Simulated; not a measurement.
# C3H4F4O: single points with varied inputs

Aim: run C3H4F4O under a spread of inputs, and see what each costs and gives.

Computed with an electronic-structure code, Gaussian basis. Level: the settings change from run to run.

**1. The relaxed structure**

The geometry comes from an earlier relaxation with PBE0-D4 in a triple-zeta def2 set; it is a stationary point, not always the lowest conformer.

SMILES `FCOCC(F)(F)F`, 12 atoms, charge 0, spin multiplicity 1.

Atoms are counted from 1 here; the program's logs count them from 0.

Bond lengths: F1–C2 1.378 Å, C2–O3 1.375 Å, C2–H9 1.095 Å, C2–H10 1.090 Å, O3–C4 1.403 Å, C4–C5 1.515 Å, C4–H11 1.091 Å, C4–H12 1.093 Å, C5–F6 1.340 Å, C5–F7 1.332 Å, C5–F8 1.338 Å. Angles: F1–C2–O3 110.4°, F1–C2–H9 106.8°, F1–C2–H10 108.2°, O3–C2–H9 112.6°, O3–C2–H10 106.9°, H9–C2–H10 111.9°, C2–O3–C4 115.3°, O3–C4–C5 111.2°, O3–C4–H11 108.4°, O3–C4–H12 112.4°, C5–C4–H11 107.7°, C5–C4–H12 108.5°, H11–C4–H12 108.5°, C4–C5–F6 111.9°, C4–C5–F7 112.1°, C4–C5–F8 109.7°, F6–C5–F7 107.4°, F6–C5–F8 107.7° and more.

**2. B97/cc-pVTZ**

Set apart from the defaults: the search for lower states set to light.

Input file in.yaml:

```yaml
crystal:
  periodic: [false, false, false]
  atoms:
    - {symbol: F, position_ang: [1.922352, -0.685582, 1.578390]}
    - {symbol: C, position_ang: [1.556374, 0.323613, 0.714845]}
    - {symbol: O, position_ang: [0.982209, -0.201184, -0.418760]}
    - {symbol: C, position_ang: [-0.309399, -0.723417, -0.250252]}
    - {symbol: C, position_ang: [-1.364184, 0.271683, -0.689857]}
    - {symbol: F, position_ang: [-1.320854, 1.397806, 0.035680]}
    - {symbol: F, position_ang: [-1.224301, 0.616689, -1.969007]}
    - {symbol: F, position_ang: [-2.581166, -0.263561, -0.537394]}
    - {symbol: H, position_ang: [0.875802, 0.980848, 1.265515]}
    - {symbol: H, position_ang: [2.459478, 0.846701, 0.399323]}
    - {symbol: H, position_ang: [-0.407464, -1.609362, -0.879743]}
    - {symbol: H, position_ang: [-0.511947, -1.009431, 0.785261]}
basis:
  gaussian: {orbitals: cc-pVTZ}
hamiltonian: {xc: {name: B97}}
scf: {lower_state_search: light}
```

On the command line:

```console
> dft run in.yaml --threads 4 --pin off --events-out ev --progress --plain --max-ram 11315MiB
```

Log:

```text
Functional definition: B97
  name "B97"
  cite "Becke, J. Chem. Phys. 107, 8554 (1997) doi:10.1063/1.475007"
  parameter cx = 0.1943
  parameter cx0 = 0.8094
  parameter cx1 = 0.5073
  parameter cx2 = 0.7481
  parameter css0 = 0.1737
  parameter css1 = 2.3487
  parameter css2 = -2.4868
  parameter cos0 = 0.9454
  parameter cos1 = 0.7471
  parameter cos2 = -4.5961
  exchange = spin_sum(e_x_unif_s*poly(b97_u_x, cx0, cx1, cx2)) + cx*exact_x
  correlation = spin_sum(e_c_pw_same_spin*poly(b97_u_same, css0, css1, css2))
      + integral(e_c_pw_opposite_spin*poly(b97_u_opposite, cos0, cos1, cos2))
1483 factors; their error is unknown
mean field evaluation 1: about -16086.5882 eV, gradient 5.6e1 eV
mean field evaluation 2: about -16084.2273 eV, gradient 6.9e1 eV
mean field evaluation 4: about -16091.3530 eV, gradient 2.9e0 eV
mean field evaluation 8: about -16091.3662 eV, gradient 5.5e-2 eV
mean field evaluation 16: about -16091.3388 eV, gradient 8.3e-5 eV
mean field -16091.33879373 eV, -591.3457935684 hartree, gradient 8.3e-5 eV, S^2 0.000000; 0 other end points of the search recorded, 0 dependent functions left out
reference -16091.33881357 eV, -591.3457942976 hartree; 33, 33 occupied and 263, 263 virtual orbitals, 1483 factors
Total energy: -16091.33881357 eV, -591.3457942976 hartree
```

Wall time 2.5 s (4 threads of AMD EPYC 9R45, shared host); peak memory 0.74 GiB.

**3. PBE/cc-pVTZ-DK**

This run has unrestricted orbitals, atoms shaken by 0.03 Å, finite nuclei, D3(BJ) with three-body dispersion.

Input file in.yaml:

```yaml
crystal:
  periodic: [false, false, false]
  atoms:
    - {symbol: F, position_ang: [1.858950, -0.664080, 1.578182]}
    - {symbol: C, position_ang: [1.553792, 0.332842, 0.711270]}
    - {symbol: O, position_ang: [0.997269, -0.189629, -0.407969]}
    - {symbol: C, position_ang: [-0.300480, -0.726343, -0.246931]}
    - {symbol: C, position_ang: [-1.351612, 0.273088, -0.674485]}
    - {symbol: F, position_ang: [-1.396814, 1.344759, -0.041901]}
    - {symbol: F, position_ang: [-1.191125, 0.662281, -1.884034]}
    - {symbol: F, position_ang: [-2.588161, -0.278029, -0.575061]}
    - {symbol: H, position_ang: [0.878593, 1.028653, 1.271818]}
    - {symbol: H, position_ang: [2.384377, 0.890036, 0.354644]}
    - {symbol: H, position_ang: [-0.434682, -1.647862, -0.891991]}
    - {symbol: H, position_ang: [-0.491739, -1.020906, 0.782445]}
basis:
  gaussian: {orbitals: cc-pVTZ-DK, nuclear_model: gaussian}
magnetization: {spin_polarized: true, initial_magnetization: 0}
hamiltonian: {xc: {name: PBE}, dispersion: d3bjatm}
output: {forces: true}
```

The command is unchanged.

Log, shortened:

```text
Functional definition: PBE
  name "PBE"
  cite "Perdew, Burke & Ernzerhof, Phys. Rev. Lett. 77, 3865 (1996) doi:10.1103/PhysRevLett.77.3865"
  parent pbe
[...]
1486 factors; their error is unknown
[...]
mean field -16092.03136306 eV, -591.3712450220 hartree, gradient 1.9e-5 eV, S^2 0.000000; 0 other end points of the search recorded, 0 dependent functions left out
[...]
reference -16092.03139317 eV, -591.3712461282 hartree; 33, 33 occupied and 263, 263 virtual orbitals, 1486 factors
Total energy: -16092.24446127 eV, -591.3790762364 hartree
Relativity: scalar
Atom 0 at     1.858950    -0.664080     1.578182 Å, force     0.831820    -0.845596     0.949463 eV/Å
Atom 1 at     1.553792     0.332842     0.711270 Å, force    -1.517246     1.170008     0.735068 eV/Å
Atom 2 at     0.997269    -0.189629    -0.407969 Å, force    -0.560791    -0.491923    -1.500625 eV/Å
Atom 3 at    -0.300480    -0.726343    -0.246931 Å, force    -0.271373    -1.079270    -0.360051 eV/Å
Atom 4 at    -1.351612     0.273088    -0.674485 Å, force    -0.388248    -3.511101    -0.443789 eV/Å
Atom 5 at    -1.396814     1.344759    -0.041901 Å, force     0.246494     4.887326     4.581854 eV/Å
Atom 6 at    -1.191125     0.662281    -1.884034 Å, force     0.740193     0.089411    -4.650813 eV/Å
Atom 7 at    -2.588161    -0.278029    -0.575061 Å, force    -0.873815    -1.087653     0.113515 eV/Å
Atom 8 at     0.878593     1.028653     1.271818 Å, force     0.067306    -0.226437    -0.240097 eV/Å
Atom 9 at     2.384377     0.890036     0.354644 Å, force     1.465614     0.382235    -0.071043 eV/Å
Atom 10 at    -0.434682    -1.647862    -0.891991 Å, force     0.311270     0.852594     0.495121 eV/Å
Atom 11 at    -0.491739    -1.020906     0.782445 Å, force    -0.051224    -0.139593     0.391396 eV/Å
Dipole moment:     0.112970     0.020784     0.113237 e Å
```

Run time: 2.1 s. Hardware: 4 threads of AMD EPYC 9R45, shared host.

Largest force 6.704 eV/Å, dipole 0.77 D, ⟨S²⟩ 0.000.

**4. B97/def2-TZVPD**

Input file in.yaml:

```yaml
crystal:
  periodic: [false, false, false]
  atoms:
    - {symbol: F, position_ang: [1.922352, -0.685582, 1.578390]}
    - {symbol: C, position_ang: [1.556374, 0.323613, 0.714845]}
    - {symbol: O, position_ang: [0.982209, -0.201184, -0.418760]}
    - {symbol: C, position_ang: [-0.309399, -0.723417, -0.250252]}
    - {symbol: C, position_ang: [-1.364184, 0.271683, -0.689857]}
    - {symbol: F, position_ang: [-1.320854, 1.397806, 0.035680]}
    - {symbol: F, position_ang: [-1.224301, 0.616689, -1.969007]}
    - {symbol: F, position_ang: [-2.581166, -0.263561, -0.537394]}
    - {symbol: H, position_ang: [0.875802, 0.980848, 1.265515]}
    - {symbol: H, position_ang: [2.459478, 0.846701, 0.399323]}
    - {symbol: H, position_ang: [-0.407464, -1.609362, -0.879743]}
    - {symbol: H, position_ang: [-0.511947, -1.009431, 0.785261]}
basis:
  gaussian: {orbitals: def2-TZVPD}
hamiltonian: {xc: {name: B97}}
output: {forces: true}
```

Same command.

Log, shortened:

```text
Functional definition: B97
  name "B97"
  cite "Becke, J. Chem. Phys. 107, 8554 (1997) doi:10.1063/1.475007"
[...]
      + integral(e_c_pw_opposite_spin*poly(b97_u_opposite, cos0, cos1, cos2))
1698 factors; their error is unknown
[...]
mean field -16092.29052039 eV, -591.3807688779 hartree, gradient 2.0e-5 eV, S^2 0.000000; 0 other end points of the search recorded, 0 dependent functions left out
[...]
reference -16092.29056181 eV, -591.3807704001 hartree; 33, 33 occupied and 314, 314 virtual orbitals, 1698 factors
Total energy: -16092.29056181 eV, -591.3807704001 hartree
Atom 0 at     1.922352    -0.685582     1.578390 Å, force     0.136292    -0.271441     0.272023 eV/Å
Atom 1 at     1.556374     0.323613     0.714845 Å, force     0.090012     0.343917     0.012020 eV/Å
Atom 2 at     0.982209    -0.201184    -0.418760 Å, force     0.158734    -0.019748    -0.262689 eV/Å
Atom 3 at    -0.309399    -0.723417    -0.250252 Å, force    -0.061709    -0.310949     0.074668 eV/Å
Atom 4 at    -1.364184     0.271683    -0.689857 Å, force     0.031884    -0.046874     0.014954 eV/Å
Atom 5 at    -1.320854     1.397806     0.035680 Å, force    -0.010477     0.372434     0.228685 eV/Å
Atom 6 at    -1.224301     0.616689    -1.969007 Å, force     0.035633     0.114427    -0.428432 eV/Å
Atom 7 at    -2.581166    -0.263561    -0.537394 Å, force    -0.407795    -0.174311     0.047421 eV/Å
Atom 8 at     0.875802     0.980848     1.265515 Å, force    -0.002473     0.036381     0.032769 eV/Å
Atom 9 at     2.459478     0.846701     0.399323 Å, force     0.040617     0.030478    -0.003152 eV/Å
Atom 10 at    -0.407464    -1.609362    -0.879743 Å, force     0.004036    -0.045462    -0.020273 eV/Å
Atom 11 at    -0.511947    -1.009431     0.785261 Å, force    -0.014756    -0.028852     0.032006 eV/Å
Dipole moment:     0.057174    -0.021295     0.109322 e Å
```

Run time: 5 s. Hardware: 4 threads of AMD EPYC 9R45, shared host; peak memory 1.5 GiB.

Largest force 0.446 eV/Å, dipole 0.60 D.

**5. SVWN5/ANO-RCC-VTZP**

Options: a grid of angular degree 23, relativity set to scalar, high accuracy.

in.yaml, as its differences from that of step 4:

```diff
@@ -16,4 +16,5 @@
 basis:
-  gaussian: {orbitals: def2-TZVPD}
-hamiltonian: {xc: {name: B97}}
+  gaussian: {orbitals: ANO-RCC-VTZP, final_grid: {core_spheres: 8, valence_spheres: 7, degree: 23}}
+hamiltonian: {xc: {name: SVWN5}, pseudopotentials: {relativity: scalar}}
+accuracy: high
 output: {forces: true}
```

The command is unchanged.

Log, shortened:

```text
Functional definition: SVWN5
  name "SVWN5"
  cite "Dirac, Proc. Camb. Phil. Soc. 26, 376 (1930) doi:10.1017/S0305004100016108"
  cite "Slater, Phys. Rev. 81, 385 (1951) doi:10.1103/PhysRev.81.385"
  cite "Vosko, Wilk & Nusair, Can. J. Phys. 58, 1200 (1980) doi:10.1139/p80-159"
[...]
5884 factors; integrals over basis functions are off by at most 2.9e-9 eV
[...]
mean field -15998.67207259 eV, -587.9403543783 hartree, gradient 3.6e-8 eV, S^2 0.000000; 0 other end points of the search recorded, 0 dependent functions left out
[...]
reference -15998.67208005 eV, -587.9403546523 hartree; 33, 33 occupied and 263, 263 virtual orbitals, 5884 factors
Total energy: -15998.67208005 eV, -587.9403546523 hartree
Relativity: scalar
Atom 0 at     1.922352    -0.685582     1.578390 Å, force    -0.029958    -0.027171    -0.004231 eV/Å
[...]
Atom 2 at     0.982209    -0.201184    -0.418760 Å, force    -0.032605     0.020320     0.105952 eV/Å
Atom 3 at    -0.309399    -0.723417    -0.250252 Å, force     0.058252     0.568479    -0.186185 eV/Å
Atom 4 at    -1.364184     0.271683    -0.689857 Å, force     0.132775    -0.137137     0.037246 eV/Å
Atom 5 at    -1.320854     1.397806     0.035680 Å, force     0.056748    -0.016566     0.009096 eV/Å
Atom 6 at    -1.224301     0.616689    -1.969007 Å, force     0.023270    -0.008011     0.053148 eV/Å
Atom 7 at    -2.581166    -0.263561    -0.537394 Å, force     0.037352    -0.005215    -0.001443 eV/Å
Atom 8 at     0.875802     0.980848     1.265515 Å, force    -0.290312     0.214561     0.171381 eV/Å
Atom 9 at     2.459478     0.846701     0.399323 Å, force     0.275842     0.157220    -0.119275 eV/Å
Atom 10 at    -0.407464    -1.609362    -0.879743 Å, force    -0.040380    -0.262982    -0.187090 eV/Å
Atom 11 at    -0.511947    -1.009431     0.785261 Å, force    -0.032792    -0.086240     0.345938 eV/Å
Dipole moment:     0.054045    -0.028461     0.110190 e Å
```

It took 97 s on 4 threads of AMD EPYC 9R45, shared host; peak memory 3.6 GiB.

Largest force 0.601 eV/Å, dipole 0.61 D.

[end of part 1 of 2]
